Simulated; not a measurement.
# CHGa2 (quartet): PBE, r2SCAN, PBE0, B3LYP, r2SCAN0 over vertical spin and charge gaps and displaced geometries, cc-pVDZ, part 2 of 3

Gaussian basis; cc-pVDZ, all electrons in the functionals.

### Step 12. r2SCAN, displaced geometry v1

in.yaml reads:

```yaml
crystal:
  periodic: [false, false, false]
  atoms:
    - {symbol: C, position_ang: [-0.020804, 0.550273, 2.928706]}
    - {symbol: Ga, position_ang: [-0.021637, -0.212480, 1.092639]}
    - {symbol: Ga, position_ang: [0.026327, 0.099198, -1.593881]}
    - {symbol: H, position_ang: [-0.076450, 1.279052, -0.225900]}
basis:
  gaussian: {orbitals: cc-pVDZ}
magnetization: {spin_polarized: true, initial_magnetization: 3}
hamiltonian: {xc: {name: r2SCAN}}
```

Started as:

```bash
$ dft run in.yaml --threads 1 --pin off --events-out ev --progress --plain --max-ram 2393MiB
```

The log of the run, shortened:

```text
Functional definition: r2SCAN
  name "r2SCAN"
  cite "Furness, Kaplan, Ning, Perdew & Sun, J. Phys. Chem. Lett. 11, 8208 (2020) doi:10.1021/acs.jpclett.0c02405"
  cite "Furness, Kaplan, Ning, Perdew & Sun, J. Phys. Chem. Lett. 11, 9248 (2020) doi:10.1021/acs.jpclett.0c03077"
  parent r2scan
[...]
994 factors; their error is unknown
[...]
mean field -105800.42079295 eV, -3888.0937500399 hartree, gradient 4.3e-5 eV, S^2 3.767825; 4 other end points of the search recorded, 0 dependent functions left out
reference -105800.42080704 eV, -3888.0937505577 hartree; 36, 33 occupied and 37, 40 virtual orbitals, 994 factors
Total energy: -105800.42080704 eV, -3888.0937505577 hartree
```

It took 15 s on 1 thread of Arm Neoverse V1, shared host.

From the report: ⟨S²⟩ of the determinant 3.768 (pure quartet: 3.75).

From charge 0, quartet: +0.009 eV.

### Step 13. r2SCAN, displaced geometry v2

in.yaml reads:

```yaml
crystal:
  periodic: [false, false, false]
  atoms:
    - {symbol: C, position_ang: [0.115791, 0.570194, 2.891854]}
    - {symbol: Ga, position_ang: [-0.049083, -0.168042, 1.078533]}
    - {symbol: Ga, position_ang: [0.027537, 0.051902, -1.573554]}
    - {symbol: H, position_ang: [0.110646, 1.239301, -0.217161]}
basis:
  gaussian: {orbitals: cc-pVDZ}
magnetization: {spin_polarized: true, initial_magnetization: 3}
hamiltonian: {xc: {name: r2SCAN}}
```

Launched as before.

The log of the run, shortened:

```text
Functional definition: r2SCAN
  name "r2SCAN"
  cite "Furness, Kaplan, Ning, Perdew & Sun, J. Phys. Chem. Lett. 11, 8208 (2020) doi:10.1021/acs.jpclett.0c02405"
  cite "Furness, Kaplan, Ning, Perdew & Sun, J. Phys. Chem. Lett. 11, 9248 (2020) doi:10.1021/acs.jpclett.0c03077"
  parent r2scan
[...]
994 factors; their error is unknown
[...]
mean field -105800.42353853 eV, -3888.0938509383 hartree, gradient 5.9e-5 eV, S^2 3.768951; 5 other end points of the search recorded, 0 dependent functions left out
reference -105800.42355259 eV, -3888.0938514548 hartree; 36, 33 occupied and 37, 40 virtual orbitals, 994 factors
Total energy: -105800.42355259 eV, -3888.0938514548 hartree
```

Wall time 16 s (1 thread of Arm Neoverse V1, shared host).

From the report: ⟨S²⟩ of the determinant 3.769 (pure quartet: 3.75).

From charge 0, quartet: +0.006 eV.

### Step 14. PBE0, charge 0, quartet

in.yaml reads:

```yaml
crystal:
  periodic: [false, false, false]
  atoms:
    - {symbol: C, position_ang: [0.000000, 0.562501, 2.898860]}
    - {symbol: Ga, position_ang: [0.000000, -0.184109, 1.073946]}
    - {symbol: Ga, position_ang: [0.000000, 0.068259, -1.569961]}
    - {symbol: H, position_ang: [0.000000, 1.310927, -0.231782]}
basis:
  gaussian: {orbitals: cc-pVDZ}
magnetization: {spin_polarized: true, initial_magnetization: 3}
hamiltonian: {xc: {name: PBE0}}
output: {orbitals: {seedname: orbitals}}
```

The command is unchanged.

The log of the run, shortened:

```text
Functional definition: PBE0
  name "PBE0"
  cite "Adamo & Barone, J. Chem. Phys. 110, 6158 (1999) doi:10.1063/1.478522"
  cite "Perdew, Burke & Ernzerhof, Phys. Rev. Lett. 77, 3865 (1996) doi:10.1103/PhysRevLett.77.3865"
  parent pbe
[...]
823 factors; integrals over basis functions are off by at most 1.0e-3 eV
[...]
mean field -105786.62144859 eV, -3887.5866334883 hartree, gradient 3.5e-5 eV, S^2 3.765226; 0 other end points of the search recorded, 0 dependent functions left out
reference -105786.62147507 eV, -3887.5866344615 hartree; 36, 33 occupied and 37, 40 virtual orbitals, 823 factors
Total energy: -105786.62147507 eV, -3887.5866344615 hartree
```

It took 6 s on 1 thread of Arm Neoverse V1, shared host.

From the report: ⟨S²⟩ of the determinant 3.765 (pure quartet: 3.75).

### Step 15. PBE0, charge 0, sextet

in.yaml, as its differences from that of step 14:

```diff
@@ -9,3 +9,3 @@
   gaussian: {orbitals: cc-pVDZ}
-magnetization: {spin_polarized: true, initial_magnetization: 3}
+magnetization: {spin_polarized: true, initial_magnetization: 5}
 hamiltonian: {xc: {name: PBE0}}
```

Launched as before.

The log of the run, shortened:

```text
Functional definition: PBE0
  name "PBE0"
  cite "Adamo & Barone, J. Chem. Phys. 110, 6158 (1999) doi:10.1063/1.478522"
  cite "Perdew, Burke & Ernzerhof, Phys. Rev. Lett. 77, 3865 (1996) doi:10.1103/PhysRevLett.77.3865"
  parent pbe
[...]
823 factors; integrals over basis functions are off by at most 1.0e-3 eV
[...]
mean field -105784.36707149 eV, -3887.5037866578 hartree, gradient 2.0e-5 eV, S^2 8.763791; 3 other end points of the search recorded, 0 dependent functions left out
reference -105784.36709980 eV, -3887.5037876983 hartree; 37, 32 occupied and 36, 41 virtual orbitals, 823 factors
Total energy: -105784.36709980 eV, -3887.5037876983 hartree
```

Wall time 11 s (1 thread of Arm Neoverse V1, shared host); peak memory 0.25 GiB.

From the report: ⟨S²⟩ of the determinant 8.764 (pure sextet: 8.75).

From charge 0, quartet: +2.254 eV.

The fields below are evaluated on a grid from the run's orbitals.

Frontier orbitals at PBE0/cc-pVDZ (alpha spin), with the share of their density that lies nearest to each atom:

| orbital | energy (eV) | lies on |
| --- | --- | --- |
| HOMO-1 | -6.61 | C1 46 %; Ga2 27 %; Ga3 20 % |
| HOMO | -4.68 | Ga3 58 %; Ga2 19 %; H4 14 % |
| LUMO | -1.73 | Ga3 52 %; Ga2 29 %; C1 12 % |

ELF in a plane through or near 4 of the atoms.

Ten even steps from '0' (0.00) to '9' (1.00):
```
0000000000000000000000000000
0000000000000000000000000000
0000000000001233200000000000
0000001000002565410000000000
0001244321124654321000000000
0003565322135532222111100000
0026743111134223212445531000
0037632231134257513667653000
0147622544123263615778864100
0147622554123147426417875100
0037632331266311147154875100
0026643212699522257637874100
0003554336999841146888753000
0001244337999940024777631000
0000011115899830002444310000
0000000002588510000121100000
0000000000122100000000000000
0000000000000000000000000000
0000000000000000000000000000
0000000000000000000000000000
```
The map spans 9.9 Å across and 7.0 Å up, centred on the molecule. Atoms in the plane (x, y in Å): C1 (2.4, -0.1), Ga2 (0.5, 0.6), Ga3 (-2.1, 0.4), H4 (-0.8, -0.9).

log10 of the density (e/Å³) in the same plane.

Values, 10 rows by 14 columns:
```
-4.0 -4.0 -3.8 -3.5 -3.4 -3.2 -3.0 -3.0 -3.1 -3.4 -3.9 -4.0 -4.0 -4.0
-4.0 -3.5 -2.9 -2.6 -2.5 -2.4 -2.2 -2.0 -2.1 -2.5 -3.0 -3.5 -4.0 -4.0
-3.5 -2.8 -2.1 -1.6 -1.5 -1.6 -1.4 -1.1 -1.2 -1.6 -2.0 -2.4 -3.1 -4.0
-3.1 -2.3 -1.4 -0.7 -0.4 -0.8 -0.7  0.1  0.1 -0.8 -1.1 -1.4 -2.1 -3.2
-3.0 -2.0 -1.0  0.3  1.8 -0.1 -0.5  1.3  1.4 -0.2  0.0 -0.5 -1.5 -2.7
-3.0 -2.1 -1.2 -0.2  0.7 -0.3 -0.4 -0.3 -0.3 -0.1  1.1 -0.2 -1.4 -2.5
-3.3 -2.5 -1.8 -1.2 -0.9 -0.4 -0.1 -0.9 -1.2 -0.7 -0.4 -0.8 -1.7 -2.9
-3.8 -3.1 -2.5 -2.1 -1.7 -1.2 -1.1 -1.7 -2.1 -1.7 -1.5 -1.8 -2.5 -3.6
-4.0 -3.8 -3.3 -3.0 -2.7 -2.4 -2.3 -2.7 -3.1 -2.9 -2.7 -3.0 -3.7 -4.0
-4.0 -4.0 -4.0 -3.9 -3.7 -3.5 -3.5 -3.7 -4.0 -4.0 -4.0 -4.0 -4.0 -4.0
```
The map spans 9.9 Å across and 7.0 Å up, centred on the molecule. Atoms in the plane (x, y in Å): C1 (2.4, -0.1), Ga2 (0.5, 0.6), Ga3 (-2.1, 0.4), H4 (-0.8, -0.9).

On the surface of density 0.002 e/bohr³ the electrostatic potential runs from -0.71 V near C1 to 1.62 V near Ga2.

The spin density lies nearest to C1 50 %; Ga3 22 %; Ga2 16 %; H4 12 %.

### Step 16. PBE0, charge 1, triplet

in.yaml, as its differences from that of step 15:

```diff
@@ -9,4 +9,5 @@
   gaussian: {orbitals: cc-pVDZ}
-magnetization: {spin_polarized: true, initial_magnetization: 5}
+total_charge: 1
+magnetization: {spin_polarized: true, initial_magnetization: 2}
 hamiltonian: {xc: {name: PBE0}}
-output: {orbitals: {seedname: orbitals}}
+output: {forces: true, orbitals: {seedname: orbitals}}
```

The command is unchanged.

The log of the run:

```text
Functional definition: PBE0
  name "PBE0"
  cite "Adamo & Barone, J. Chem. Phys. 110, 6158 (1999) doi:10.1063/1.478522"
  cite "Perdew, Burke & Ernzerhof, Phys. Rev. Lett. 77, 3865 (1996) doi:10.1103/PhysRevLett.77.3865"
  parent pbe
  parameter a = 0.25
  parameter kappa = 0.804
  parameter beta = 0.06672455060314922
  exchange = (1 - a)*pbe_x(kappa = kappa, mu = beta*pi^2/3) + a*exact_x
  correlation = pbe_c(beta = beta)
823 factors; integrals over basis functions are off by at most 1.0e-3 eV
mean field evaluation 1: about -105751.9182 eV, gradient 5.5e1 eV
mean field evaluation 2: about -105585.3252 eV, gradient 8.7e1 eV
mean field evaluation 4: about -105775.6713 eV, gradient 1.8e1 eV
mean field evaluation 8: about -105778.3997 eV, gradient 8.4e-1 eV
mean field evaluation 16: about -105778.6072 eV, gradient 1.9e-1 eV
mean field evaluation 32: about -105778.6095 eV, gradient 2.0e-4 eV
mean field evaluation 64: about -105778.2141 eV, gradient 8.7e-1 eV
mean field evaluation 96: about -105778.0914 eV, gradient 3.2e0 eV
mean field -105778.60950028 eV, -3887.2921998184 hartree, gradient 2.6e-5 eV, S^2 2.354024; 8 other end points of the search recorded, 0 dependent functions left out
the calculation of the forces begins
reference -105778.60952786 eV, -3887.2922008322 hartree; 35, 33 occupied and 38, 40 virtual orbitals, 823 factors
Total energy: -105778.60952786 eV, -3887.2922008322 hartree
Atom 0 at     0.000000     0.562501     2.898860 Å, force     0.000000    -0.165785     0.177459 eV/Å
Atom 1 at     0.000000    -0.184109     1.073946 Å, force     0.000000     1.138924     0.413771 eV/Å
Atom 2 at     0.000000     0.068259    -1.569961 Å, force    -0.000000    -0.449833    -1.868148 eV/Å
Atom 3 at     0.000000     1.310927    -0.231782 Å, force    -0.000000    -0.523306     1.276919 eV/Å
Dipole moment:    -0.000000     0.013943    -0.167173 e Å
```

It took 29 s on 1 thread of Arm Neoverse V1, shared host.

From the report: ⟨S²⟩ of the determinant 2.354 (pure triplet: 2.00).

From charge 0, quartet: +8.012 eV.

### Step 17. PBE0, charge 1, quintet

in.yaml, as its differences from that of step 16:

```diff
@@ -10,3 +10,3 @@
 total_charge: 1
-magnetization: {spin_polarized: true, initial_magnetization: 2}
+magnetization: {spin_polarized: true, initial_magnetization: 4}
 hamiltonian: {xc: {name: PBE0}}
```

Launched as before.

The log of the run:

```text
Functional definition: PBE0
  name "PBE0"
  cite "Adamo & Barone, J. Chem. Phys. 110, 6158 (1999) doi:10.1063/1.478522"
  cite "Perdew, Burke & Ernzerhof, Phys. Rev. Lett. 77, 3865 (1996) doi:10.1103/PhysRevLett.77.3865"
  parent pbe
  parameter a = 0.25
  parameter kappa = 0.804
  parameter beta = 0.06672455060314922
  exchange = (1 - a)*pbe_x(kappa = kappa, mu = beta*pi^2/3) + a*exact_x
  correlation = pbe_c(beta = beta)
823 factors; integrals over basis functions are off by at most 1.0e-3 eV
mean field evaluation 1: about -105765.1855 eV, gradient 3.7e1 eV
mean field evaluation 2: about -105655.5706 eV, gradient 7.6e1 eV
mean field evaluation 4: about -105777.0923 eV, gradient 9.3e0 eV
mean field evaluation 8: about -105777.9104 eV, gradient 9.5e-1 eV
mean field evaluation 16: about -105777.9524 eV, gradient 5.1e-2 eV
mean field evaluation 32: about -105777.7552 eV, gradient 1.0e0 eV
mean field -105777.95255883 eV, -3887.2680576655 hartree, gradient 4.7e-5 eV, S^2 6.012654; 2 other end points of the search recorded, 0 dependent functions left out
the calculation of the forces begins
reference -105777.95258874 eV, -3887.2680587647 hartree; 36, 32 occupied and 37, 41 virtual orbitals, 823 factors
Total energy: -105777.95258874 eV, -3887.2680587647 hartree
Atom 0 at     0.000000     0.562501     2.898860 Å, force     0.000000    -0.405133    -0.463765 eV/Å
Atom 1 at     0.000000    -0.184109     1.073946 Å, force    -0.000000     0.855826     1.744484 eV/Å
Atom 2 at     0.000000     0.068259    -1.569961 Å, force     0.000000    -0.184366    -1.896592 eV/Å
Atom 3 at     0.000000     1.310927    -0.231782 Å, force    -0.000000    -0.266328     0.615874 eV/Å
Dipole moment:    -0.000000    -0.085768    -0.388836 e Å
```

Run time: 8.5 s. Hardware: 1 thread of Arm Neoverse V1, shared host.

From the report: ⟨S²⟩ of the determinant 6.013 (pure quintet: 6.00).

From charge 0, quartet: +8.669 eV.

### Step 18. PBE0, displaced geometry v1

in.yaml reads:

```yaml
crystal:
  periodic: [false, false, false]
  atoms:
    - {symbol: C, position_ang: [-0.020804, 0.550273, 2.928706]}
    - {symbol: Ga, position_ang: [-0.021637, -0.212480, 1.092639]}
    - {symbol: Ga, position_ang: [0.026327, 0.099198, -1.593881]}
    - {symbol: H, position_ang: [-0.076450, 1.279052, -0.225900]}
basis:
  gaussian: {orbitals: cc-pVDZ}
magnetization: {spin_polarized: true, initial_magnetization: 3}
hamiltonian: {xc: {name: PBE0}}
output: {orbitals: {seedname: orbitals}}
```

The command is unchanged.

The log of the run, shortened:

```text
Functional definition: PBE0
  name "PBE0"
  cite "Adamo & Barone, J. Chem. Phys. 110, 6158 (1999) doi:10.1063/1.478522"
  cite "Perdew, Burke & Ernzerhof, Phys. Rev. Lett. 77, 3865 (1996) doi:10.1103/PhysRevLett.77.3865"
  parent pbe
[...]
823 factors; integrals over basis functions are off by at most 1.0e-3 eV
[...]
mean field -105786.61882792 eV, -3887.5865371805 hartree, gradient 3.7e-5 eV, S^2 3.765003; 2 other end points of the search recorded, 0 dependent functions left out
reference -105786.61885453 eV, -3887.5865381582 hartree; 36, 33 occupied and 37, 40 virtual orbitals, 823 factors
Total energy: -105786.61885453 eV, -3887.5865381582 hartree
```

Wall time 6.5 s (1 thread of Arm Neoverse V1, shared host).

From the report: ⟨S²⟩ of the determinant 3.765 (pure quartet: 3.75).

From charge 0, quartet: +0.003 eV.

### Step 19. PBE0, displaced geometry v2

in.yaml reads:

```yaml
crystal:
  periodic: [false, false, false]
  atoms:
    - {symbol: C, position_ang: [0.115791, 0.570194, 2.891854]}
    - {symbol: Ga, position_ang: [-0.049083, -0.168042, 1.078533]}
    - {symbol: Ga, position_ang: [0.027537, 0.051902, -1.573554]}
    - {symbol: H, position_ang: [0.110646, 1.239301, -0.217161]}
basis:
  gaussian: {orbitals: cc-pVDZ}
magnetization: {spin_polarized: true, initial_magnetization: 3}
hamiltonian: {xc: {name: PBE0}}
output: {orbitals: {seedname: orbitals}}
```

The command is unchanged.

The log of the run, shortened:

```text
Functional definition: PBE0
  name "PBE0"
  cite "Adamo & Barone, J. Chem. Phys. 110, 6158 (1999) doi:10.1063/1.478522"
  cite "Perdew, Burke & Ernzerhof, Phys. Rev. Lett. 77, 3865 (1996) doi:10.1103/PhysRevLett.77.3865"
  parent pbe
[...]
823 factors; integrals over basis functions are off by at most 1.0e-3 eV
[...]
mean field -105786.60902745 eV, -3887.5861770198 hartree, gradient 5.0e-5 eV, S^2 3.766373; 0 other end points of the search recorded, 0 dependent functions left out
reference -105786.60905393 eV, -3887.5861779931 hartree; 36, 33 occupied and 37, 40 virtual orbitals, 823 factors
Total energy: -105786.60905393 eV, -3887.5861779931 hartree
```

Run time: 6 s. Hardware: 1 thread of Arm Neoverse V1, shared host.

From the report: ⟨S²⟩ of the determinant 3.766 (pure quartet: 3.75).

From charge 0, quartet: +0.012 eV.

(Part 2 of 3 ends here.)
